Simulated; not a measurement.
# MoRu (P-6m2): reference runs

Reference runs on MoRu: the cell as given and a disturbed copy, then over a range of volumes.

All numbers are computed with an electronic-structure code; they aren't measurements. Logs are shortened: lines on timing, memory, paths and dates and some standing lists are left out, and cuts for length are marked.

## 1. The structure

It takes space group P-6m2 (No. 187, hexagonal). Conventional cell: a = 2.777 Å, b = 2.777 Å, c = 4.464 Å, α = 90.00°, β = 90.00°, γ = 120.00°. Ru (site symmetry -6m2) is surrounded by 6 Mo at 2.75 Å and 6 Ru at 2.78 Å. Around Mo (site symmetry -6m2) lie 6 Ru at 2.75 Å and 6 Mo at 2.78 Å.

The cell comes from a database or a generator and needn't be the stable form of this composition.

## 2. Single point, PBEsol

The input, input.yaml:

```yaml
crystal:
  lattice:
    - [2.777414796, 0.0, 0.0]
    - [-1.388707398, 2.4053117702, 0.0]
    - [0.0, 0.0, 4.463707]
  atoms:
    - { symbol: Ru, position: [0.3333333333, 0.6666666667, 0.5] }
    - { symbol: Mo, position: [0.6666666667, 0.3333333333, 0.0] }
hamiltonian:
  xc: pbesol
  pseudopotentials: { kind: paw }
kpoints:
  mp_grid: { grid: [11, 11, 6] }
scf:
  occupations: { method: fermi_dirac, width: 0.05 }
output:
  forces: true
  stress: true
  eigenvalues: true
```

Potentials or basis: built-in PAW.

On the command line:

```
$ dft run input.yaml --threads 2 --pin off --max-ram 5632MiB --backend cpu --events-out ev --progress --plain --runs-dir out
```

Standard output:

```text
Warning: RAYON_NUM_THREADS=2 ignored (pool sized by the plan → 2); use --threads N
Engine: dft, x86_64-unknown-linux-gnu
Pseudopotentials: kind: paw
Pseudopotential: Ru, paw, valence charge 16, recommended cutoff 420 eV (normal), Ru.paw
Pseudopotential: Mo, paw, valence charge 14, recommended cutoff 420 eV (normal), Mo.paw
Functional definition: PBEsol
  exchange = pbesol_x
  correlation = pbesol_c
Crystal: 2 atoms, lattice volume = 29.820 Å³
Basis set: ecut = 420 eV, 579 PW (Γ), exchange–correlation on 40×40×60 points (8 copies of the dense FFT grid, shifted against one another)
Bands: 19, of which v1, the nominal top of the filled ones, is band 15 counted from 1 (14 counted from 0)
Symmetry: 12 space group operations
Space group: P-6m2 (ITA 187), of the structure as read, at distance tolerance 3.1e-5 Å
k-points: 64 of 726 (time reversal used)
Non-local potential: Ru, projectors of the file, l = 0: 3, l = 1: 2, l = 2: 2, l = 3: 1
Non-local potential: Mo, projectors of the file, l = 0: 3, l = 1: 2, l = 2: 2, l = 3: 1
PAW form: soft (Blöchl's): semilocal exchange-correlation on the pseudo side does not see the compensation charge
PAW frozen core: Ru, regenerated for the run's functional, and the local potential with it (the file was generated under x = pbe(κ = 0.804, μ = 0.2195149727645171), c = pbe(β = 0.06672455060314922))
PAW frozen core: Mo, regenerated for the run's functional, and the local potential with it (the file was generated under x = pbe(κ = 0.804, μ = 0.2195149727645171), c = pbe(β = 0.06672455060314922))
PAW one-centre angular grid: Ru, 590 points (default); XC on 64 Gauss nodes
PAW one-centre angular grid: Mo, 590 points (default); XC on 64 Gauss nodes
Initial density: superposition of atomic densities (neutral atoms: chi_scale 0, normalization atom), corrected by the library's trained network
Initial wavefunctions: pseudopotential atomic-orbital guess
Functional: x = pbesol(κ = 0.804, μ = 0.12345679012345678), c = pbesol(β = 0.046)
SCF iter   1: F=—  HF=-10713.797410 eV  |F-HF|=—  |Δ(HF+E_count)|=         —  Δρ=1.03e-2  dr2=2.84e-2  ethr=1.77e-3  ⟨swp⟩=5.2  Hψ=5068  notcnv=0
preconditioner: auto → none  [metal: Δε(μ)=0.024 eV  Ē_g=4.954 eV  σ=0.050 eV  W_gap=0.12  n_scr=8 (ndim 8)  ℏωp=25.4 eV  f_vac=0.000  D(μ)=2.38/eV (n_scr^D=22)  sad-step TF]
SCF iter   2: F=—  HF=-10713.796313 eV  |F-HF|=—  |Δ(HF+E_count)|=   1.10e-3  Δρ=6.34e-3  dr2=1.85e-2  ethr=9.47e-5  ⟨swp⟩=1.6  Hψ=1796  notcnv=0
SCF iter   3: F=—  HF=-10713.794776 eV  |F-HF|=—  |Δ(HF+E_count)|=   1.54e-3  Δρ=7.97e-4  dr2=1.48e-4  ethr=6.17e-5  ⟨swp⟩=1.0  Hψ=1215  notcnv=0
SCF iter   4: F=—  HF=-10713.794768 eV  |F-HF|=—  |Δ(HF+E_count)|=   8.51e-6  Δρ=3.03e-4  dr2=3.10e-5  ethr=4.92e-7  ⟨swp⟩=2.2  Hψ=2202  notcnv=0
SCF iter   5: F=—  HF=-10713.794774 eV  |F-HF|=—  |Δ(HF+E_count)|=   6.42e-6  Δρ=7.29e-5  dr2=1.22e-6  ethr=1.03e-7  ⟨swp⟩=2.0  Hψ=1999  notcnv=0
SCF iter   6: F=-10713.794774 eV  HF=-10713.794774 eV  |F-HF|=4.26e-9  |Δ(HF+E_count)|=   1.69e-8  Δρ=8.95e-6  dr2=9.76e-9  ethr=3.33e-10  ⟨swp⟩=5.0  Hψ=5319  notcnv=0
SCF 1 converged in 6 iterations: F = -10713.794774 eV  dr2 = 9.76e-9
SCF converged after 6 iterations
Free energy (F): -10713.794774 eV
Harris-Foulkes:  -10713.794774 eV  (|F-HF|=4.26e-9)
Internal energy: -10713.775156 eV  (E = F + TS)
E sigma→0 (E₀):  -10713.784965 eV
Entropy (-TS):   -0.019618 eV (-9.809 meV/atom)
Fermi energy:    21.110839 eV
--- Per-component energies (eV) ---
  E_band       = -129.651178
  E_kinetic    = 953.911719
  E_local      = -2130.503022  (includes V_loc(G=0)·N_el)
  E_nonlocal   = 489.544772
  E_hartree    = 695.708573
  E_xc         = -371.297002
  E_vxc        = -466.383262  (∫ρ·V_xc dr)
  E_paw        = -6543.250849  (= ΣΔE_a)
  E_vpaw       = -367.638346  (= ΣTr[D̂ρ^β])
  E_aug_tail   = -0.000153  (compensation charges beyond the density's cutoff)
  E_ewald      = -3808.351790
  E_core_change = 0.462595  (= ΣΔE_core)
  E_smearing   = -0.019618  (= −TS)
  E_closure    = -0.000000  (closes the sum)
  Σ components = -10713.794774   (vs F -10713.794774, Δ=0.00e0)
--- Forces (eV/Å), atoms counted from 1 ---
  atom   1  Ru    -0.00000000    -0.00000000     0.00000000
  atom   2  Mo     0.00000000    -0.00000000    -0.00000000
  max |Σ_I F_I| component: 3.35e-17 eV/Å
--- Stress (GPa, compression-positive) ---
      -10.472075       0.000000      -0.000000
       -0.000000     -10.472075      -0.000000
       -0.000000      -0.000000     -12.966148
  P = ⅓ Tr σ = -11.3034 GPa (-113.034 kbar)
--- Band table (eV; the first three rows and the last of 64) ---
  k-point 0: bands = ["-51.2552", "-39.5116", "-21.2693", "-20.9711", "-20.9711", "-13.6254", "-12.9396", "-12.9396", "13.9917", "15.9793", "19.3404", "19.3404", "19.7642", "20.7869", "20.7869", "20.8278", "20.8278", "22.7262", "24.0382"]
  k-point 1: bands = ["-51.2551", "-39.5123", "-21.2603", "-20.9709", "-20.9709", "-13.6430", "-12.9399", "-12.9399", "14.2831", "16.0584", "19.2647", "19.2647", "19.6051", "20.3796", "20.3796", "21.3779", "21.3779", "21.9289", "24.0502"]
  k-point 2: bands = ["-51.2549", "-39.5137", "-21.2422", "-20.9707", "-20.9707", "-13.6784", "-12.9406", "-12.9406", "15.0495", "16.1865", "19.1695", "19.1695", "19.2358", "20.0256", "20.0256", "20.4638", "22.0516", "22.0516", "23.9756"]
  k-point 63: bands = ["-51.1685", "-39.3053", "-21.4334", "-21.3188", "-21.1548", "-13.8623", "-13.6391", "-13.4605", "17.2694", "17.2921", "18.0388", "18.2328", "19.0916", "19.8331", "21.1091", "21.4543", "23.2746", "24.3059", "28.7566"]
```

It took 1.4 s on 2 threads of Intel Xeon Platinum 8375C at 2.90GHz (Ice Lake), shared host; peak memory 0.4 GiB.

What came out:

```
Free energy            : -10713.7948 eV
Pressure               : -11.3 GPa
Band gap on the k mesh : none (metal or under the smearing width)
```

Caveat: the PAW data sets come from PBE, with cores solved anew for the run's functional, which leaves a small shift of forces and pressure.

## 3. Single point, PBEsol (atoms moved at random, drawn with an rms of 0.05 Å)

Changes to input.yaml since step 2:

```diff
@@ -6,4 +6,4 @@
   atoms:
-    - { symbol: Ru, position: [0.3333333333, 0.6666666667, 0.5] }
-    - { symbol: Mo, position: [0.6666666667, 0.3333333333, 0.0] }
+    - { symbol: Ru, position: [0.338155, 0.658956, 0.507089] }
+    - { symbol: Mo, position: [0.665995, 0.342106, -0.006054] }
 hamiltonian:
```

Potentials or basis: built-in PAW.

On the command line:

```
$ dft run input.yaml --threads 2 --pin off --max-ram 5632MiB --backend cpu --events-out ev --progress --plain --runs-dir out
```

Standard output:

```text
Warning: RAYON_NUM_THREADS=2 ignored (pool sized by the plan → 2); use --threads N
Engine: dft, x86_64-unknown-linux-gnu
Pseudopotentials: kind: paw
Pseudopotential: Ru, paw, valence charge 16, recommended cutoff 420 eV (normal), Ru.paw
Pseudopotential: Mo, paw, valence charge 14, recommended cutoff 420 eV (normal), Mo.paw
Functional definition: PBEsol
  exchange = pbesol_x
  correlation = pbesol_c
Crystal: 2 atoms, lattice volume = 29.820 Å³
Basis set: ecut = 420 eV, 579 PW (Γ), exchange–correlation on 40×40×60 points (8 copies of the dense FFT grid, shifted against one another)
Bands: 19, of which v1, the nominal top of the filled ones, is band 15 counted from 1 (14 counted from 0)
Symmetry: 1 space group operations
Space group: P1 (ITA 1), of the structure as read, at distance tolerance 3.1e-5 Å
[... 38 lines left out ...]
  E_aug_tail   = -0.000150  (compensation charges beyond the density's cutoff)
  E_ewald      = -3806.138167
  E_core_change = 0.462595  (= ΣΔE_core)
  E_smearing   = -0.017292  (= −TS)
  E_closure    = -0.000000  (closes the sum)
  Σ components = -10713.787592   (vs F -10713.787592, Δ=0.00e0)
--- Forces (eV/Å), atoms counted from 1 ---
  atom   1  Ru    -0.08432691     0.09575006    -0.15526151
  atom   2  Mo     0.08432762    -0.09575065     0.15523772
  max |Σ_I F_I| component: 2.38e-5 eV/Å
--- Stress (GPa, compression-positive) ---
       -9.632158      -0.456179       0.313274
       -0.456179     -10.741021      -0.337574
        0.313274      -0.337574     -12.251547
  P = ⅓ Tr σ = -10.8749 GPa (-108.749 kbar)
--- Band table (eV; the first three rows and the last of 364) ---
  k-point 0: bands = ["-51.2577", "-39.5059", "-21.2769", "-20.9777", "-20.9676", "-13.6199", "-12.9390", "-12.9309", "13.9951", "15.9703", "19.3115", "19.3397", "19.7562", "20.5808", "20.6775", "20.9511", "21.0246", "22.7521", "23.9036"]
  k-point 1: bands = ["-51.2576", "-39.5066", "-21.2678", "-20.9775", "-20.9675", "-13.6375", "-12.9392", "-12.9313", "14.2862", "16.0489", "19.2426", "19.2610", "19.5906", "20.3413", "20.3701", "21.3150", "21.4903", "21.9584", "23.9531"]
  k-point 2: bands = ["-51.2574", "-39.5080", "-21.2497", "-20.9772", "-20.9673", "-13.6729", "-12.9397", "-12.9322", "15.0510", "16.1777", "19.1475", "19.1603", "19.2129", "19.9796", "20.0496", "20.5160", "21.9656", "22.1441", "23.9701"]
  k-point 363: bands = ["-51.1843", "-39.3317", "-21.4956", "-21.1721", "-21.1291", "-13.9999", "-13.4977", "-13.2457", "16.2644", "16.5669", "17.6748", "18.6283", "19.4012", "20.4624", "21.1204", "22.7351", "23.8283", "23.9376", "25.7198"]
```

Wall time 7.6 s (2 threads of Intel Xeon Platinum 8375C at 2.90GHz (Ice Lake), shared host); peak memory 0.56 GiB.

Results:

| Property | Result |
| --- | --- |
| Free energy | -10713.7876 eV |
| Pressure | -10.9 GPa |
| Largest force | 0.201 eV/Å |
| Band gap on the k mesh | none (metal or under the smearing width) |

Forces on the atoms (eV/Å):
```
Ru  -0.084  0.096 -0.155
Mo   0.084 -0.096  0.155
```

Stress tensor (GPa, compression positive):
```
 -9.63  -0.46   0.31
 -0.46 -10.74  -0.34
  0.31  -0.34 -12.25
```

Caveat: the PAW data sets come from PBE, with cores solved anew for the run's functional, which leaves a small shift of forces and pressure.

## 4. Single point, PBEsol, 14.02 Å³/atom (volume scaled by 0.94)

The input, input.yaml:

```yaml
crystal:
  lattice:
    - [2.7207169523, 0.0, 0.0]
    - [-1.3603584762, 2.3562099972, 0.0]
    - [0.0, 0.0, 4.3725853706]
  atoms:
    - { symbol: Ru, position: [0.3333333333, 0.6666666667, 0.5] }
    - { symbol: Mo, position: [0.6666666667, 0.3333333333, 0.0] }
hamiltonian:
  xc: pbesol
  pseudopotentials: { kind: paw }
kpoints:
  mp_grid: { grid: [11, 11, 6] }
scf:
  occupations: { method: fermi_dirac, width: 0.05 }
output:
  forces: true
  stress: true
  eigenvalues: true
  write_density: true
  write_potential: true
  elf: true
  volumetric_format: npy
```

On the command line:

```
$ dft run input.yaml --threads 2 --pin off --max-ram 5632MiB --backend cpu --events-out ev --progress --plain --runs-dir out
```

Wall time 1.9 s (2 threads of Intel Xeon Platinum 8375C at 2.90GHz (Ice Lake), shared host); peak memory 0.41 GiB.

The run converged. Its results:

| Quantity | Value |
| --- | --- |
| Free energy | -10713.8265 eV |
| Pressure | 6.6 GPa |
| Band gap on the k mesh | none (metal or under the smearing width) |

Caveat: the PAW data sets come from PBE, with cores solved anew for the run's functional, which leaves a small shift of forces and pressure.

## 5. Single point, PBEsol, 14.31 Å³/atom (volume scaled by 0.96)

Changes to input.yaml since step 4:

```diff
@@ -2,5 +2,5 @@
   lattice:
-    - [2.7207169523, 0.0, 0.0]
-    - [-1.3603584762, 2.3562099972, 0.0]
-    - [0.0, 0.0, 4.3725853706]
+    - [2.7398775621, 0.0, 0.0]
+    - [-1.3699387811, 2.3728035721, 0.0]
+    - [0.0, 0.0, 4.4033792399]
   atoms:
@@ -19,5 +19 @@
   eigenvalues: true
-  write_density: true
-  write_potential: true
-  elf: true
-  volumetric_format: npy
```

On the command line:

```
$ dft run input.yaml --threads 2 --pin off --max-ram 5632MiB --backend cpu --events-out ev --progress --plain --runs-dir out
```

It took 1.4 s on 2 threads of Intel Xeon Platinum 8375C at 2.90GHz (Ice Lake), shared host; peak memory 0.39 GiB.

It converged, with:

```
Free energy            : -10713.8386 eV
Pressure               : 0.0 GPa
Band gap on the k mesh : none (metal or under the smearing width)
```

Caveat: the PAW data sets come from PBE, with cores solved anew for the run's functional, which leaves a small shift of forces and pressure.

## 6. Single point, PBEsol, 14.61 Å³/atom (volume scaled by 0.98)

Changes to input.yaml since step 5:

```diff
@@ -2,5 +2,5 @@
   lattice:
-    - [2.7398775621, 0.0, 0.0]
-    - [-1.3699387811, 2.3728035721, 0.0]
-    - [0.0, 0.0, 4.4033792399]
+    - [2.7587738666, 0.0, 0.0]
+    - [-1.3793869333, 2.3891682518, 0.0]
+    - [0.0, 0.0, 4.4337483322]
   atoms:
```

Potentials or basis: built-in PAW.

On the command line:

```
$ dft run input.yaml --threads 2 --pin off --max-ram 5632MiB --backend cpu --events-out ev --progress --plain --runs-dir out
```

It took 1.5 s on 2 threads of Intel Xeon Platinum 8375C at 2.90GHz (Ice Lake), shared host; peak memory 0.39 GiB.

It converged, with:

```
Free energy            : -10713.8272 eV
Pressure               : -6.0 GPa
Band gap on the k mesh : none (metal or under the smearing width)
```

Caveat: the PAW data sets come from PBE, with cores solved anew for the run's functional, which leaves a small shift of forces and pressure.

## 7. Single point, PBEsol, 14.91 Å³/atom

Changes to input.yaml since step 6:

```diff
@@ -2,5 +2,5 @@
   lattice:
-    - [2.7587738666, 0.0, 0.0]
-    - [-1.3793869333, 2.3891682518, 0.0]
-    - [0.0, 0.0, 4.4337483322]
+    - [2.777414796, 0.0, 0.0]
+    - [-1.388707398, 2.4053117702, 0.0]
+    - [0.0, 0.0, 4.463707]
   atoms:
```

On the command line:

```
$ dft run input.yaml --threads 2 --pin off --max-ram 5632MiB --backend cpu --events-out ev --progress --plain --runs-dir out
```

Wall time 1.5 s (2 threads of Intel Xeon Platinum 8375C at 2.90GHz (Ice Lake), shared host); peak memory 0.4 GiB.

It converged, with:

| Property | Result |
| --- | --- |
| Free energy | -10713.7948 eV |
| Pressure | -11.3 GPa |
| Band gap on the k mesh | none (metal or under the smearing width) |

Caveat: the PAW data sets come from PBE, with cores solved anew for the run's functional, which leaves a small shift of forces and pressure.

## 8. Single point, PBEsol, 15.21 Å³/atom (volume scaled by 1.02)

Changes to input.yaml since step 7:

```diff
@@ -2,5 +2,5 @@
   lattice:
-    - [2.777414796, 0.0, 0.0]
-    - [-1.388707398, 2.4053117702, 0.0]
-    - [0.0, 0.0, 4.463707]
+    - [2.7958088075, 0.0, 0.0]
+    - [-1.3979044038, 2.4212414515, 0.0]
+    - [0.0, 0.0, 4.493268835]
   atoms:
```

On the command line:

```
$ dft run input.yaml --threads 2 --pin off --max-ram 5632MiB --backend cpu --events-out ev --progress --plain --runs-dir out
```

Run time: 1.5 s. Hardware: 2 threads of Intel Xeon Platinum 8375C at 2.90GHz (Ice Lake), shared host; peak memory 0.4 GiB.

It converged, with:

- Free energy: -10713.7437 eV
- Pressure: -16.0 GPa
- Band gap on the k mesh: none (metal or under the smearing width)

Caveat: the PAW data sets come from PBE, with cores solved anew for the run's functional, which leaves a small shift of forces and pressure.

## 9. Single point, PBEsol, 15.51 Å³/atom (volume scaled by 1.04)

Changes to input.yaml since step 8:

```diff
@@ -2,5 +2,5 @@
   lattice:
-    - [2.7958088075, 0.0, 0.0]
-    - [-1.3979044038, 2.4212414515, 0.0]
-    - [0.0, 0.0, 4.493268835]
+    - [2.8139639189, 0.0, 0.0]
+    - [-1.4069819594, 2.4369642391, 0.0]
+    - [0.0, 0.0, 4.5224467229]
   atoms:
@@ -19 +19,5 @@
   eigenvalues: true
+  write_density: true
+  write_potential: true
+  elf: true
+  volumetric_format: npy
```

Potentials or basis: built-in PAW.

On the command line:

```
$ dft run input.yaml --threads 2 --pin off --max-ram 5632MiB --backend cpu --events-out ev --progress --plain --runs-dir out
```

Run time: 1.9 s. Hardware: 2 threads of Intel Xeon Platinum 8375C at 2.90GHz (Ice Lake), shared host; peak memory 0.4 GiB.

The run converged. Its results:

```
Free energy            : -10713.6760 eV
Pressure               : -20.3 GPa
Band gap on the k mesh : none (metal or under the smearing width)
```

Caveat: the PAW data sets come from PBE, with cores solved anew for the run's functional, which leaves a small shift of forces and pressure.

## 10. Single point, PBEsol, 15.80 Å³/atom (volume scaled by 1.06)

Changes to input.yaml since step 9:

```diff
@@ -2,5 +2,5 @@
   lattice:
-    - [2.8139639189, 0.0, 0.0]
-    - [-1.4069819594, 2.4369642391, 0.0]
-    - [0.0, 0.0, 4.5224467229]
+    - [2.8318877392, 0.0, 0.0]
+    - [-1.4159438696, 2.4524867228, 0.0]
+    - [0.0, 0.0, 4.5512528927]
   atoms:
@@ -19,5 +19 @@
   eigenvalues: true
-  write_density: true
-  write_potential: true
-  elf: true
-  volumetric_format: npy
```

On the command line:

```
$ dft run input.yaml --threads 2 --pin off --max-ram 5632MiB --backend cpu --events-out ev --progress --plain --runs-dir out
```

It took 1.7 s on 2 threads of Intel Xeon Platinum 8375C at 2.90GHz (Ice Lake), shared host; peak memory 0.39 GiB.

The run converged. Its results:

```yaml
Free_energy: -10713.5934 eV
Pressure: -24.0 GPa
Band_gap_on_the_k_mesh: none (metal or under the smearing width)
```

Caveat: the PAW data sets come from PBE, with cores solved anew for the run's functional, which leaves a small shift of forces and pressure.

## 11. Equation of state, PBEsol

Potentials or basis: built-in PAW.

No new run: the results of the series are fitted here.

Results:

```
Equilibrium volume                        : 14.31 Å³/atom
Bulk modulus at fixed shape and positions : 303 GPa
Pressure derivative of the bulk modulus   : 4.5
```

Energy against volume, from the lowest point:
```
volume (Å³/atom)  energy (meV/atom)
          14.015               6.02
          14.314               0.00
          14.612               5.71
          14.910              21.90
          15.208              47.44
          15.506              81.30
          15.805             122.58
```

Caveat: the cell was scaled at fixed shape and fractional positions, which overstates the stiffness of a crystal with free parameters, most of all of layers and chains.

## 12. The runs side by side

```csv
task,cell,gap on the mesh (eV),pressure (GPa)
single point,as given,none,-11.3
single point,"atoms moved at random, drawn with an rms of 0.05 Å",none,-10.9
equation of state,as given,-,-
```

Alike in all rows: level PBEsol; potentials or basis built-in PAW; no spin polarisation; k mesh 11 × 11 × 6; cutoff (eV) 420; smearing fermi-dirac 0.05 eV.

Caveats: the PAW data sets come from PBE, with cores solved anew for the run's functional, which leaves a small shift of forces and pressure (some runs); the cell was scaled at fixed shape and fractional positions, which overstates the stiffness of a crystal with free parameters, most of all of layers and chains (some runs).

Total energies depend on the potentials used, so only differences within one code and one set of settings carry meaning.
